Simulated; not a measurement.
# Ionisation energy and size from Lu⁴⁺ to Hg⁴⁺

How do ionisation energy and radius run along this set of elements? Each needs two runs, the species and its ion; the difference of their energies is the Δ-SCF value.

Program: a radial shooting solver on a logarithmic mesh, Libxc functionals. Level of theory: Dirac Kohn-Sham, PBE, spin-unpolarised, spherical densities, finite nucleus; open shells fill j = l - 1/2 first. These are calculated values, not measurements, unless marked.

## Step 1: What is computed

```
species : Lu⁴⁺, Hf⁴⁺, Ta⁴⁺, W⁴⁺, Re⁴⁺, Os⁴⁺, Ir⁴⁺, Pt⁴⁺, Au⁴⁺, Hg⁴⁺
runs    : 20, each species and its next ion
```

## Step 2: Lu⁴⁺, [Xe] 4f13

Input:

```text
Z 71
configuration [Xe] 4f13
relativity Dirac
functional pbe,pbe
spin unpolarised
j_filling energy
nucleus finite rms 5.37 fm
c 137.035999084
```

## Step 3: Lu⁵⁺, [Xe] 4f12

Changes since step 2:

```diff
@@ -1,3 +1,3 @@
 Z 71
-configuration [Xe] 4f13
+configuration [Xe] 4f12
 relativity Dirac
```

## Step 4: Hf⁴⁺, [Xe] 4f14

Input:

```text
Z 72
configuration [Xe] 4f14
relativity Dirac
functional pbe,pbe
spin unpolarised
j_filling energy
nucleus finite rms 5.347 fm
c 137.035999084
```

## Step 5: Hf⁵⁺, [Xe] 4f13

Changes since step 4:

```diff
@@ -1,3 +1,3 @@
 Z 72
-configuration [Xe] 4f14
+configuration [Xe] 4f13
 relativity Dirac
```

## Step 6: Ta⁴⁺, [Xe] 4f14 5d1

Input:

```text
Z 73
configuration [Xe] 4f14 5d1
relativity Dirac
functional pbe,pbe
spin unpolarised
j_filling energy
nucleus finite rms 5.3507 fm
c 137.035999084
```

## Step 7: Ta⁵⁺, [Xe] 4f14

Changes since step 6:

```diff
@@ -1,3 +1,3 @@
 Z 73
-configuration [Xe] 4f14 5d1
+configuration [Xe] 4f14
 relativity Dirac
```

## Step 8: W⁴⁺, [Xe] 4f14 5d2

Input:

```text
Z 74
configuration [Xe] 4f14 5d2
relativity Dirac
functional pbe,pbe
spin unpolarised
j_filling energy
nucleus finite rms 5.3658 fm
c 137.035999084
```

## Step 9: W⁵⁺, [Xe] 4f14 5d1

Changes since step 8:

```diff
@@ -1,3 +1,3 @@
 Z 74
-configuration [Xe] 4f14 5d2
+configuration [Xe] 4f14 5d1
 relativity Dirac
```

## Step 10: Re⁴⁺, [Xe] 4f14 5d3

Input:

```text
Z 75
configuration [Xe] 4f14 5d3
relativity Dirac
functional pbe,pbe
spin unpolarised
j_filling energy
nucleus finite rms 5.3698 fm
c 137.035999084
```

## Step 11: Re⁵⁺, [Xe] 4f14 5d2

Changes since step 10:

```diff
@@ -1,3 +1,3 @@
 Z 75
-configuration [Xe] 4f14 5d3
+configuration [Xe] 4f14 5d2
 relativity Dirac
```

## Step 12: Os⁴⁺, [Xe] 4f14 5d4

Input:

```text
Z 76
configuration [Xe] 4f14 5d4
relativity Dirac
functional pbe,pbe
spin unpolarised
j_filling energy
nucleus finite rms 5.4126 fm
c 137.035999084
```

## Step 13: Os⁵⁺, [Xe] 4f14 5d3

Changes since step 12:

```diff
@@ -1,3 +1,3 @@
 Z 76
-configuration [Xe] 4f14 5d4
+configuration [Xe] 4f14 5d3
 relativity Dirac
```

## Step 14: Ir⁴⁺, [Xe] 4f14 5d5

Input:

```text
Z 77
configuration [Xe] 4f14 5d5
relativity Dirac
functional pbe,pbe
spin unpolarised
j_filling energy
nucleus finite rms 5.4032 fm
c 137.035999084
```

## Step 15: Ir⁵⁺, [Xe] 4f14 5d4

Changes since step 14:

```diff
@@ -1,3 +1,3 @@
 Z 77
-configuration [Xe] 4f14 5d5
+configuration [Xe] 4f14 5d4
 relativity Dirac
```

## Step 16: Pt⁴⁺, [Xe] 4f14 5d6

Input:

```text
Z 78
configuration [Xe] 4f14 5d6
relativity Dirac
functional pbe,pbe
spin unpolarised
j_filling energy
nucleus finite rms 5.427 fm
c 137.035999084
```

## Step 17: Pt⁵⁺, [Xe] 4f14 5d5

Changes since step 16:

```diff
@@ -1,3 +1,3 @@
 Z 78
-configuration [Xe] 4f14 5d6
+configuration [Xe] 4f14 5d5
 relativity Dirac
```

## Step 18: Au⁴⁺, [Xe] 4f14 5d7

Input:

```text
Z 79
configuration [Xe] 4f14 5d7
relativity Dirac
functional pbe,pbe
spin unpolarised
j_filling energy
nucleus finite rms 5.4371 fm
c 137.035999084
```

## Step 19: Au⁵⁺, [Xe] 4f14 5d6

Changes since step 18:

```diff
@@ -1,3 +1,3 @@
 Z 79
-configuration [Xe] 4f14 5d7
+configuration [Xe] 4f14 5d6
 relativity Dirac
```

## Step 20: Hg⁴⁺, [Xe] 4f14 5d8

Input:

```text
Z 80
configuration [Xe] 4f14 5d8
relativity Dirac
functional pbe,pbe
spin unpolarised
j_filling energy
nucleus finite rms 5.4648 fm
c 137.035999084
```

## Step 21: Hg⁵⁺, [Xe] 4f14 5d7

Changes since step 20:

```diff
@@ -1,3 +1,3 @@
 Z 80
-configuration [Xe] 4f14 5d8
+configuration [Xe] 4f14 5d7
 relativity Dirac
```

Before running it: what results should come out? Wanted: for each run, species; configuration; Δ-SCF; NIST; −ε(HOMO); its level; widest level; its <r>.

As calculated:

```csv
species,configuration,Δ-SCF (eV),NIST (eV),−ε(HOMO) (eV),its level,widest level,its <r> (bohr)
Lu⁴⁺,[Xe] 4f13,68.331,66.8 (semi-emp.),56.721,4f7/2,5p3/2,1.35
Hf⁴⁺,[Xe] 4f14,68.754,68.37 (semi-emp.),57.045,4f7/2,5p3/2,1.33
Ta⁴⁺,[Xe] 4f14 5d1,48.082,48.27 (semi-emp.),41.598,5d3/2,5d3/2,1.72
W⁴⁺,[Xe] 4f14 5d2,50.631,51.6 (semi-emp.),43.959,5d3/2,5d3/2,1.64
Re⁴⁺,[Xe] 4f14 5d3,53.166,52 (theory),46.304,5d3/2,5d3/2,1.58
Os⁴⁺,[Xe] 4f14 5d4,55.684,55 (theory),48.630,5d3/2,5d3/2,1.52
Ir⁴⁺,[Xe] 4f14 5d5,56.607,57 (theory),49.500,5d5/2,5d5/2,1.50
Pt⁴⁺,[Xe] 4f14 5d6,59.041,56 (theory),51.743,5d5/2,5d5/2,1.45
Au⁴⁺,[Xe] 4f14 5d7,61.455,60 (theory),53.966,5d5/2,5d5/2,1.40
Hg⁴⁺,[Xe] 4f14 5d8,63.850,61.2 (exp.),56.171,5d5/2,5d5/2,1.36
```

In words: Reference values: NIST Atomic Spectra Database (exp. measured, semi-emp. semi-empirical, theory a theoretical value adopted there). By these runs, which need not match the measured order, Hf⁴⁺ holds its electron most tightly (68.754 eV) and Ta⁴⁺ least (48.082 eV); the widest outer orbital is the 5d3/2 of Ta⁴⁺. Against the measured or semi-empirical entries the Δ-SCF values err by +1.0 % on average (signed), at worst +4.3 % (Hg⁴⁺). For Lu⁴⁺, Hf⁴⁺ the highest level isn't the widest one, so −ε(HOMO) and <r> belong to different orbitals, and Δ-SCF follows the ion's typed configuration. Spin polarisation and multiplet splitting are left out, so open shells lie too high by an amount that depends on their filling.

**Sources of the measured values.**

From NIST Atomic Spectra Database: ionisation energy of Hg⁴⁺ 61.2 ± 0.2 eV.

Run times: 20 timed runs behind this took 0.23 to 0.27 s of wall time each (median 0.24 s), on one thread (processor not recorded).
